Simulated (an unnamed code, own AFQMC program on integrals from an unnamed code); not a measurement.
# SiGeH (doublet): quantum Monte Carlo beside coupled cluster at scale of all distances = 1.990, cc-pVDZ, part 2 of 2

unnamed code, Gaussian basis, and an in-house AFQMC program on its integrals; all values are calculated; cc-pVDZ, frozen cores. Earlier steps stand in the parts before.

### Step 12. CCSD(T) on ROHF

The input, in.yaml:

```yaml
crystal:
  periodic: [false, false, false]
  atoms:
    - {symbol: Si, position_ang: [0.000000, 0.000000, 0.460712]}
    - {symbol: Ge, position_ang: [0.000000, 0.000000, -3.897290]}
    - {symbol: H, position_ang: [0.000000, 0.000000, 3.436578]}
basis:
  gaussian: {orbitals: cc-pVDZ}
magnetization: {spin_polarized: false, initial_magnetization: 1}
correlation: {method: ccsd_t, electrons: outside_noble_gas, hamiltonian_folder: ham}
```

Run with:

```
dft run in.yaml --threads 1 --pin off --events-out ev --progress --plain --max-ram 1382MiB
```

The log of the run (excerpt; [...] marks lines left out):

```text
Functional definition: HF
  name "HF"
  cite "Fock, Z. Phys. 61, 126 (1930) doi:10.1007/BF01340294"
  parent pbe
[...]
558 factors; integrals over basis functions are off by at most 4.6e-4 eV
[...]
mean field -64341.95436679 eV, -2364.5232104366 hartree, gradient 2.7e-6 eV, S^2 0.750000; 40 other end points of the search recorded, 0 dependent functions left out
[...]
determinant -64341.95436679 eV, -2364.5232104366 hartree, with singles and doubles -64346.27628356 eV, -2364.6820379484 hartree
determinant -64341.94277764 eV, -2364.5227845429 hartree, with singles and doubles -64347.32434044 eV, -2364.7205533280 hartree
determinant -64341.85810237 eV, -2364.5196727841 hartree, with singles and doubles -64346.24467878 eV, -2364.6808764939 hartree
determinant -64341.82350649 eV, -2364.5184014093 hartree, with singles and doubles -64347.37058989 eV, -2364.7222529640 hartree
[...]
determinant -64340.42770198 eV, -2364.4671065394 hartree, with singles and doubles -64348.59413002 eV, -2364.7672172346 hartree
determinant -64340.39034065 eV, -2364.4657335358 hartree, with singles and doubles -64348.58458315 eV, -2364.7668663935 hartree
unrestricted determinant -64345.27290561 eV, -2364.6451644887 hartree, S^2 2.6760
19 core orbitals not correlated: weight in the atoms' cores, before any rotation towards them, 1.000 or more for the frozen orbitals, at most 0.000 for the correlated occupied ones
reference -64340.42770199 eV, -2364.4671065398 hartree; 5, 4 occupied and 26, 27 virtual orbitals, 558 factors
second order -5.08881268 eV of doubles, -0.06351169 eV of singles
cycle   1  -8.16642015 eV  change   -1.1e-6 eV  update   1.5e-6
cycle   2  -8.16641726 eV  change    2.9e-6 eV  update   1.5e-6
perturbative correction -0.44610974 eV, -0.0163942305 hartree
WARN: the results are in doubt because among natural orbitals full CI differs from the method by +0.087 eV
Total energy: -64349.04022899 eV, -2364.7836110694 hartree
In doubt: among natural orbitals full CI differs from the method by +0.087 eV
```

Wall time 40 s (1 thread of Arm Neoverse V2, shared host).

From the report: correlation -8.6125 eV; T1 0.348; largest double amplitude 0.32. Mind the lines of doubt at the end of the log.

This run also writes the integrals to the folder ham.

### Step 13. CCSDT(Q) on ROHF

in.yaml: that of step 12 with these lines changed.

```diff
@@ -9,2 +9,2 @@
 magnetization: {spin_polarized: false, initial_magnetization: 1}
-correlation: {method: ccsd_t, electrons: outside_noble_gas, hamiltonian_folder: ham}
+correlation: {method: ccsdt_q, electrons: outside_noble_gas}
```

The command is unchanged.

The log of the run (excerpt; [...] marks lines left out):

```text
Functional definition: HF
  name "HF"
  cite "Fock, Z. Phys. 61, 126 (1930) doi:10.1007/BF01340294"
  parent pbe
[...]
912 factors; integrals over basis functions are off by at most 1.6e-7 eV
[...]
mean field -64341.95445118 eV, -2364.5232135377 hartree, gradient 1.2e-6 eV, S^2 0.750000; 40 other end points of the search recorded, 0 dependent functions left out
[...]
determinant -64341.95445118 eV, -2364.5232135377 hartree, with singles and doubles -64346.27637179 eV, -2364.6820411905 hartree
determinant -64341.94280369 eV, -2364.5227855005 hartree, with singles and doubles -64347.32435044 eV, -2364.7205536956 hartree
determinant -64341.85821079 eV, -2364.5196767687 hartree, with singles and doubles -64346.24479279 eV, -2364.6808806837 hartree
determinant -64341.82353362 eV, -2364.5184024061 hartree, with singles and doubles -64347.37063593 eV, -2364.7222546562 hartree
[...]
determinant -64340.42768154 eV, -2364.4671057885 hartree, with singles and doubles -64348.59417533 eV, -2364.7672188995 hartree
determinant -64340.39031491 eV, -2364.4657325900 hartree, with singles and doubles -64348.58461731 eV, -2364.7668676490 hartree
unrestricted determinant -64345.27292633 eV, -2364.6451652502 hartree, S^2 2.6760
19 core orbitals not correlated: weight in the atoms' cores, before any rotation towards them, 1.000 or more for the frozen orbitals, at most 0.000 for the correlated occupied ones
reference -64340.42768156 eV, -2364.4671057889 hartree; 5, 4 occupied and 26, 27 virtual orbitals, 912 factors
second order -5.08892781 eV of doubles, -0.06351091 eV of singles
cycle   1  -8.16647239 eV  change    2.1e-6 eV  update   7.2e-2
[...]
cycle 120  -8.44592084 eV  change    2.4e-7 eV  update   2.0e-7
perturbative correction -0.00508751 eV, -0.0001869624 hartree
WARN: these amplitudes may be one of several solutions (largest doubles amplitude 0.43, level shift 5.03 eV)
Total energy: -64348.87868990 eV, -2364.7776746175 hartree
```

Wall time 92 s (1 thread of Arm Neoverse V2, shared host); peak memory 0.42 GiB.

From the report: correlation -8.4510 eV; T1 0.306; largest double amplitude 0.43. The report flags that the cluster equations may have other roots.

### Step 14. Phaseless AFQMC, CISD trial on ROHF

It reads the integrals that the CCSD(T) run on this determinant wrote.

Run with:

```
afqmc ham --method phaseless --trial cisd --walkers 60 --populations 1 --least-time 40 --time-step 0.005 --steps-per-block 50 --equilibration-blocks 40 --max-blocks 300 --target-error 0.00072 --factor-cut 1e-05 --start spin_pure --seed 6738 --release-times 0.24,0.51,0.99,1.62,2.4 --release-step 0.03 --release-every 4 --taylor-order 6
```

The log of the run:

```text
orbitals 31  electrons 5 4  factors 184 of 558
reference energy -2364.46710654 Eh
CCSD correlation -0.27657093 Eh in 63 cycles, weight of the determinant in the CISD state 0.3995
energy of the start -2364.743668 Eh
 block  time / (1/Eh)  mean weight  energy / Eh
     1     0.250  0.9995  -2364.735561
     2     0.500  0.9980  -2364.733452
     3     0.750  0.9996  -2364.731934
     4     1.000  0.9990  -2364.732246
     5     1.250  0.9998  -2364.734864
     6     1.500  1.0002  -2364.732907
     7     1.750  1.0003  -2364.738160
     8     2.000  1.0003  -2364.739593
     9     2.250  1.0001  -2364.741214
    10     2.500  1.0006  -2364.735242
    17     4.250  1.0000  -2364.741679
    25     6.250  1.0004  -2364.774505
    33     8.250  0.9985  -2364.736752
    41    10.250  0.9984  -2364.778833
    49    12.250  0.9988  -2364.762022
    57    14.250  1.0006  -2364.736444
    65    16.250  1.0016  -2364.762503
    73    18.250  0.9995  -2364.774869
    81    20.250  1.0006  -2364.767988
    89    22.250  1.0011  -2364.758510
    97    24.250  1.0008  -2364.742218
   105    26.250  0.9983  -2364.741693
   113    28.250  1.0028  -2364.759511
   121    30.250  0.9993  -2364.710029
   129    32.250  0.9983  -2364.752186
   137    34.250  0.9943  -2364.690950
   145    36.250  0.9990  -2364.757112
   153    38.250  0.9976  -2364.758792
   161    40.250  1.0017  -2364.750633
   169    42.250  1.0008  -2364.739543
   177    44.250  0.9981  -2364.740767
   185    46.250  1.0012  -2364.751376
   193    48.250  0.9993  -2364.723398
   201    50.250  1.0015  -2364.738540
   209    52.250  1.0011  -2364.746027
   217    54.250  1.0017  -2364.747871
   225    56.250  1.0014  -2364.779078
   233    58.250  1.0016  -2364.734338
   241    60.250  1.0013  -2364.744694
   249    62.250  0.9987  -2364.754289
   257    64.250  0.9996  -2364.733058
   265    66.250  1.0021  -2364.754152
   273    68.250  1.0004  -2364.743067
   281    70.250  1.0001  -2364.746769
   289    72.250  1.0016  -2364.748565
   297    74.250  0.9990  -2364.731474
   305    76.250  1.0004  -2364.731813
   313    78.250  1.0014  -2364.736524
   321    80.250  0.9970  -2364.735847
   329    82.250  1.0003  -2364.743961
   337    84.250  1.0004  -2364.722600
blocks merged  error / Eh  count
     1  0.001021  300
     2  0.001228  150
     4  0.001545  75
     8  0.001855  37
    16  0.002091  18
    32  0.002415  9
released: time / (1/Eh)  energy / Eh  error  mean overlap
  0.24  -2364.749572  0.002473  0.9955
  0.51  -2364.750044  0.002874  0.9905
  0.99  -2364.745775  0.003083  1.0098
  1.62  -2364.750008  0.003313  1.0355
  2.40  -2364.756769  0.006351  1.0288
energy -2364.745201 +/- 0.002091 Eh
```

Energy -64347.9950 ± 0.0569 eV. Caveats: constraint bias not in the error; error above the target; amplitudes from another CCSD root; large difference.

### Step 15. AFQMC on the ladder

On the ROHF determinant, counted from CCSDT(Q) (a yardstick, not exact):

| level | energy (eV) | from CCSDT(Q) (meV) | statistical error (meV) |
| --- | --- | --- | --- |
| HF | -64340.4277 | +8451.0 |  |
| MP2 | -64345.5800 | +3298.7 |  |
| CCSD | -64348.5941 | +284.6 |  |
| CCSD(T) | -64349.0402 | -161.5 |  |
| CCSDT(Q) | -64348.8787 | 0.0 |  |
| Phaseless AFQMC, CISD trial, step 0.005, 60 walkers | -64347.9950 | +883.7 | 56.9 |

The functionals' totals stand on their own zeros and serve differences with other points: PBE -64390.627 eV; r2SCAN -64402.067 eV; PBE0 -64392.762 eV; B3LYP -64405.209 eV; wB97M-V -64399.487 eV; B2PLYP -64388.586 eV.

### Step 16. Outcome

What follows sums up all 2 parts.

| quantity | value |
| --- | --- |
| CCSD(T) on ROHF from CCSDT(Q) | -161.5 meV |
| Phaseless AFQMC, CISD trial on ROHF from CCSDT(Q) | +883.7 ± 56.9 meV |

In words: On ROHF the phaseless walk with the CISD trial lies +883.7 meV from CCSDT(Q), 16 times its error bar. Error bars are statistical and leave out the constraint, the time step and what remains of the start.
